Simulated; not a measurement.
# GaAs (F-43m): Yb in place of Ga, part 3 of 3

What happens around Yb in place of Ga in GaAs (F-43m)? The defect sits in a supercell of 32 host atoms, whose cell is held.

DFT PBE+U (U_eff = 6 eV on Yb 4f), scalar-relativistic, plane waves, PAW. Earlier steps stand in the parts before.

### Step 4. Charge 0, atoms relaxed

start.run holds the state that an earlier run reached from these same starting moments.

Contents of input.yaml:

```yaml
crystal:
  lattice:
    - [-5.7459815546, -5.7459815546, 5.7459815546]
    - [5.7459815546, 5.7459815546, 5.7459815546]
    - [-5.7459815546, 5.7459815546, -5.7459815546]
  atoms:
    - { symbol: Yb, position: [0.25, 0.5, 0.25], spin: 1.0 }
    - { symbol: Ga, position: [0.5, 0.5, 0.0] }
    - { symbol: Ga, position: [0.25, 0.75, 0.0] }
    - { symbol: Ga, position: [0.75, 0.5, 0.75] }
    - { symbol: Ga, position: [0.5, 0.75, 0.75] }
    - { symbol: Ga, position: [0.25, 0.0, 0.75] }
    - { symbol: Ga, position: [0.0, 0.5, 0.5] }
    - { symbol: Ga, position: [0.75, 0.75, 0.5] }
    - { symbol: Ga, position: [0.5, 0.0, 0.5] }
    - { symbol: Ga, position: [0.25, 0.25, 0.5] }
    - { symbol: Ga, position: [0.0, 0.75, 0.25] }
    - { symbol: Ga, position: [0.75, 0.0, 0.25] }
    - { symbol: Ga, position: [0.5, 0.25, 0.25] }
    - { symbol: Ga, position: [0.0, 0.0, 0.0] }
    - { symbol: Ga, position: [0.75, 0.25, 0.0] }
    - { symbol: Ga, position: [0.0, 0.25, 0.75] }
    - { symbol: As, position: [0.0, 0.25, 0.0] }
    - { symbol: As, position: [0.25, 0.25, 0.75] }
    - { symbol: As, position: [0.0, 0.5, 0.75] }
    - { symbol: As, position: [0.5, 0.25, 0.5] }
    - { symbol: As, position: [0.25, 0.5, 0.5] }
    - { symbol: As, position: [0.0, 0.75, 0.5] }
    - { symbol: As, position: [0.75, 0.25, 0.25] }
    - { symbol: As, position: [0.5, 0.5, 0.25] }
    - { symbol: As, position: [0.25, 0.75, 0.25] }
    - { symbol: As, position: [0.0, 0.0, 0.25] }
    - { symbol: As, position: [0.75, 0.5, 0.0] }
    - { symbol: As, position: [0.5, 0.75, 0.0] }
    - { symbol: As, position: [0.25, 0.0, 0.0] }
    - { symbol: As, position: [0.75, 0.75, 0.75] }
    - { symbol: As, position: [0.5, 0.0, 0.75] }
    - { symbol: As, position: [0.75, 0.0, 0.5] }
basis:
  ecutwfc: 420
  xc_grid: 2
kpoints:
  mp_grid: { grid: [3, 3, 3], shift: [0.0, 0.0, 0.0] }
hamiltonian:
  xc: pbe
  hubbard: { sites: [{ species: Yb, l: f, u_eff: 6.0 }] }
scf:
  occupations: { method: gaussian, width: 0.05 }
  lower_state_search: "off"
output:
  forces: true
  stress: false
  eigenvalues: true
  populations: true
  hubbard: { sites: [{ species: Yb, l: f }] }
  write_density: true
  write_potential: true
  elf: true
  volumetric_format: npy
magnetization:
  spin_polarized: true
relax:
  adjacent_minimum: "off"
  f_tol: 0.03
  max_steps: 40
checkpoint:
  read: start.run
  write: ck
  compress: false
  write_wavefunctions: false
  write_every: 100000
```

Started as:

```console
> dft run input.yaml --threads 8 --pin off --max-ram 16384MiB --backend cpu --events-out ev --progress --plain --runs-dir out
```

The log of the run, cut to the lines that bear on the results:

```text
Warning: RAYON_NUM_THREADS=8 ignored (pool sized by the plan → 8); use --threads N
Yb: projections on atomic orbitals take those of the free atom [Kr 4d10] 4f14 5s2 5p6 5d0 6s2, of charge +0.00 (hamiltonian.pseudopotentials.projection_atoms); the dataset's partial waves leave at most 1.5e-4 of an orbital's norm unspanned inside its sphere
Ga: projections on atomic orbitals take those of the free atom [Ar] 3d10 4s2 4p1, of charge +0.00 (hamiltonian.pseudopotentials.projection_atoms); the dataset's partial waves leave at most 1.1e-6 of an orbital's norm unspanned inside its sphere
[...]
WARN: the starting moments were not kept: the SCF closed with an absolute magnetisation of 3.3e-5 μB, where they sum to 1 μB in size (1 site). That is at most 0.1 of that sum. Measured as dr2_m measures the in/out step, that magnetisation stands 1.3e-11 eV from none, at or under the [...]
relax step   2: F+E_penalty+E_count = -148248.59248788 eV  Δ(F+E_penalty+E_count) = -1.320e0 eV  max|allowed force component| = 3.513e-1 eV/Å  Δτ_max = 0.1923 Å  (6 SCF iters, dr2 threshold 1.00e-4 eV, accepted)
[...]
spin=Collinear: Resta preconditioning applied to the charge; magnetization (m = ρ↑ − ρ↓) channel mixes plain (no charge-response kernel on spin).
[...]
SCF iter   5: F=—  HF=-148248.732409 eV  |F-HF|=—  |Δ(HF+E_count)|=   1.26e-4  Δρ=5.07e-5 (↑5.07e-5 ↓5.07e-5)  dr2=6.65e-5  dr2_m=2.69e-12  M=0.000 μB ∫|m|=0.000 μB  β_m=0.62  ethr=2.25e-7  ⟨swp⟩=2.0  Hψ=3722  notcnv=0  defer=320
```

### Step 5. More of the same log: Yb_Ga, charge +0, atoms relaxed at the host's cell

The log, continued, cut to the lines that bear on the results:

```text
SCF iter   6: F=—  HF=-148248.732415 eV  |F-HF|=—  |Δ(HF+E_count)|=   6.16e-6  Δρ=2.63e-5 (↑2.63e-5 ↓2.63e-5)  dr2=1.74e-5  dr2_m=4.57e-13  M=0.000 μB ∫|m|=0.000 μB  β_m=0.73  ethr=1.45e-8  ⟨swp⟩=2.0  Hψ=3234  notcnv=0  defer=320
[...]
relax step   3: F+E_penalty+E_count = -148248.73242338 eV  Δ(F+E_penalty+E_count) = -1.399e-1 eV  max|allowed force component| = 2.784e-2 eV/Å  Δτ_max = 0.0873 Å  (7 SCF iters, dr2 threshold 7.71e-6 eV, accepted)
[...]
  atom   2  Ga    -0.01738609    -0.01772806     0.01772806
  atom   3  Ga     0.01772806     0.01738609     0.01772806
  atom   4  Ga     0.00000000    -0.00000000    -0.00000000
  atom   5  Ga    -0.01772806     0.01772806    -0.01738609
  atom   6  Ga     0.00000000    -0.00000000    -0.00000000
  atom   7  Ga    -0.01738609     0.01772806    -0.01772806
  atom   8  Ga    -0.01772806    -0.01738609     0.01772806
[...]
--- Band table (eV; the first three rows and the last of 8) ---
[...]
```

### Step 6. The output, continued: Yb_Ga, charge +0, atoms relaxed at the host's cell

Output, continued, cut to the lines that bear on the results:

```text
[...]
Occupation matrices written to <dir>
--- Relaxed structure (4 steps of the walk, 4 accepted, 0 SCFs on fresh bases) ---
  F+E_penalty+E_count = -148248.73242581 eV   max|allowed force component| = 2.794e-2 eV/Å
  atoms:
    - { symbol: Yb, position: [0.25, 0.5, 0.25] }
    - { symbol: Ga, position: [0.5056926122549049, 0.5, -0.001421163326081964] }
    - { symbol: Ga, position: [0.25, 0.7556926122549049, -0.0014211633260819978] }
[...]
    - { symbol: As, position: [0.5014682374537344, 0.7514682374537344, 0.00544861469908893] }
    - { symbol: As, position: [0.25, 0.003980377245354452, -0.0014682374537344778] }
    - { symbol: As, position: [0.7460196227546454, 0.744551385300911, 0.7460196227546454] }
    - { symbol: As, position: [0.49455138530091114, -0.003980377245354452, 0.7460196227546456] }
    - { symbol: As, position: [0.7460196227546456, -0.003980377245354452, 0.49455138530091114] }
--- Löwdin populations: 32 sites ---
```

### Step 7. The output, continued: Yb_Ga, charge +0, atoms relaxed at the host's cell

Output, continued, cut to the lines that bear on the results:

```text
  site symbol       q [e]    m [muB]
     0     Yb     23.6390    -0.0000
     1     Ga     12.9496    -0.0000
     2     Ga     12.9496    -0.0000
     3     Ga     12.9751    -0.0000
     4     Ga     12.9496    -0.0000
     5     Ga     12.9751    -0.0000
     6     Ga     12.9496    -0.0000
     7     Ga     12.9496    -0.0000
     8     Ga     12.9496    -0.0000
     9     Ga     12.9496    -0.0000
    10     Ga     12.9496    -0.0000
[...]
  Yb0 f_4F: site group Td (-43m)
  Yb0 f_4F up     Tr n = 6.9667  λ = 0.992 0.994 0.994 0.994 0.998 0.998 0.998  [4× z3 0.25 (T2 0.75) T2(0.75) | 3× z(x2-y2) 0.33 (T1 1.00) T1(1.00)]
  Yb0 f_4F dn     Tr n = 6.9667  λ = 0.992 0.994 0.994 0.994 0.998 0.998 0.998  [4× z3 0.25 (T2 0.75) T2(0.75) | 3× z(x2-y2) 0.33 (T1 1.00) T1(1.00)]
  Tr n, λ and their labels are of the run-group-symmetrised matrices; stabiliser: 48 of 48 elements of G0×{1,Θ} (closed), max defect 6.6e-9 at τ = 2.5e-4
```

Wall time 4.5 min (8 threads of Arm Neoverse V1, shared host); peak memory 6.8 GiB.

Relaxation path:

| step | energy from step 1 (eV/cell) | largest force component (eV/Å) |
| --- | --- | --- |
| 1 | 0.0000 | 1.7001 |
| 2 | -1.3203 | 0.3513 |
| 3 | -1.4602 | 0.0278 |
| 4 | -1.4602 | 0.0279 |

Step 1 is the start. Step 4 solves the same geometry again.

The largest move, 0.28 Å, is shared by several atoms, As25 among them.

It ends with free energy -148248.732 eV, no gap on the mesh, cell moment 0.00 μB.

Density in a lattice plane of the grid's cell (edges 9.95 and 9.95 Å, at 0.500 of the third edge), which holds Yb and Ga and As.

Ten even steps from '0' (0.00 e/Å³) to '9' (50.06 e/Å³):
```
000000000000100000100000
000000000000000000000000
000000000000000000000000
110000000000000000000000
610000000000000002820002
000000000000000000000000
000000000000000000000000
000000000000000000000000
100001420000000000000000
910002300000000000000002
000000000000000000000000
000000000000000000000000
000000000000000000000000
000000210000010000000000
000003730000350000000000
000001200000100000000000
000000000000000000000000
000000000000000000000000
000000000000000000110000
000000000001920001620000
```
Columns run along the first of these edges and rows up along the second, over one cell in 24 and 20 even steps from the bottom left corner. Atoms in the plane (fractional): Yb at (0.25, 0.25), Ga at (0.51, 1.00), Ga at (0.75, 0.75), Ga at (1.00, 0.51), As at (1.00, 0.75), As at (0.25, 0.53), As at (0.53, 0.25), As at (0.75, 1.00).

ELF in the same plane.

Ten even steps from ' ' (0.01) to '@' (0.82):
```
    ....        ..----..  ::==%%##++==####++..  
==++++==..      ..----------++####%%@@@@**::..::
######**--        ..::::::..::==****++----==**##
--==####--                    ::--::....--**%%##
----##++..                  ..::::  ::  --%%%%--
++####--  ..--==--::..      ..--::....::++%%##++
@@%%++::--**######++::      ..------::--==####%%
==----++%%%%##**##**--      ..::::::......==##**
  ..--##%%==::--****::                    ----::
==  --%%##--::++##**::                  ..::::  
..::==%%%%%%%%@@%%==                    ..--::..
::--==##@@@@##--..    ::========--..    ..----::
....::--::::--==::  ::%%########**::      ..::::
        --%%@@@@##..**@@**--++####--            
      ..##@@##@@**::@@%%::::++%%##::            
      ::##@@@@%%::++@@##--++##%%==              
        --++++::..**%%%%%%%%%%++....--==++==::  
                ..==****++==----==**########--  
                  ::--::....::++%%##====####--  
                ..::--  ==  ::##%%----::##**::  
```
Columns run along the first of these edges and rows up along the second, over one cell in 24 and 20 even steps from the bottom left corner. Atoms in the plane (fractional): Yb at (0.25, 0.25), Ga at (0.51, 1.00), Ga at (0.75, 0.75), Ga at (1.00, 0.51), As at (1.00, 0.75), As at (0.25, 0.53), As at (0.53, 0.25), As at (0.75, 1.00).

Both are smooth fields of the valence electrons: close to the nuclei they are not physical.

Outside the cores ELF peaks at 0.81 on the As–Yb line, 1.0 Å from As; 0.79 on the As–Ga line, 1.2 Å from As.

The shells' filling, with natural orbitals sorted by occupation:

| shell | channel | electrons | over 0.8 | 0.2 to 0.8 | under 0.2 |
| --- | --- | --- | --- | --- | --- |
| Yb 4f (atom 1) | up | 6.97 | 7 | 0 | 0 |
| Yb 4f (atom 1) | down | 6.97 | 7 | 0 | 0 |

### Step 8. The neighbours

| state | neighbours of the first change (round the atom where it ends) | largest move from the ideal sites (Å) | cell moment (μB) | gap on the mesh (eV) |
| --- | --- | --- | --- | --- |
| ideal sites | 4 As at 2.49 Å |  | 0.00 |  |
| charge 0 | 4 As at 2.77 Å | 0.28 | 0.00 | none |

### Step 9. Summary of results

This closing draws on all 3 parts.

```
             quantity   value
largest move, neutral  0.28 Å
```

No formation energy is given, since an element that carries a U changes in number or a reference is missing. In the neutral cell the 4 nearest neighbours move out by 0.28 Å on average. A cell of 32 atoms is small: the defect feels its images, and no test of size was made. The electronic state reached may lie above the lowest one, which would shift these energies. Starting moments were lost in some runs. Spin–orbit coupling is left out.
